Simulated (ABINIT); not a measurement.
TePdSe:

```
Te Pd Se
1.0
     3.92744    0.00000    0.00000
    -1.96372    3.40126    0.00000
     0.00000    0.00000    5.02889
Te Pd Se
1 1 1
Cartesian
  0.0000 0.0000 3.6739
  0.0000 2.2675 0.0448
  1.9637 1.1338 1.3102
```

The cell comes from a database or a generator and needn't be the stable form of this composition.

Base run:

| Item | Value |
| --- | --- |
| Program | ABINIT 10.8.3 (patched build) |
| Functional | PBEsol |
| Potentials or basis | PseudoDojo NC SR PBEsol v0.4.1 standard |
| Cutoff | 1170 eV |
| k mesh | 8 × 8 × 5 |
| Occupations | fermi-dirac, width 0.05 eV |
| Spin | no spin polarisation |

Its results: band gap on the k mesh none (metal or under the smearing width); pressure -2.8 GPa; largest force 0.151 eV/Å.

Task: The run is repeated on the same cell with these changes: functional from PBEsol to LDA; potentials or basis from PseudoDojo NC SR PBEsol v0.4.1 standard to JTH PAW LDA v2.0; cutoff from 1170 eV to 599 eV; valence electrons from 50 to 30. What comes out?

Result: Band gap on the k mesh none (metal or under the smearing width); pressure -4.7 GPa; largest force 0.229 eV/Å.

Not every run made on this cell is shown here.

Wall-clock times with 3 atoms in the input: LDA band structure, 3.1 min; PBEsol single point, 6.9 min. They ran on one thread of Arm Neoverse V1. Launch command: `abinit run.abi > log 2>&1`. This isn't a like-for-like benchmark. The hosts were shared with other jobs, which can slow a run.
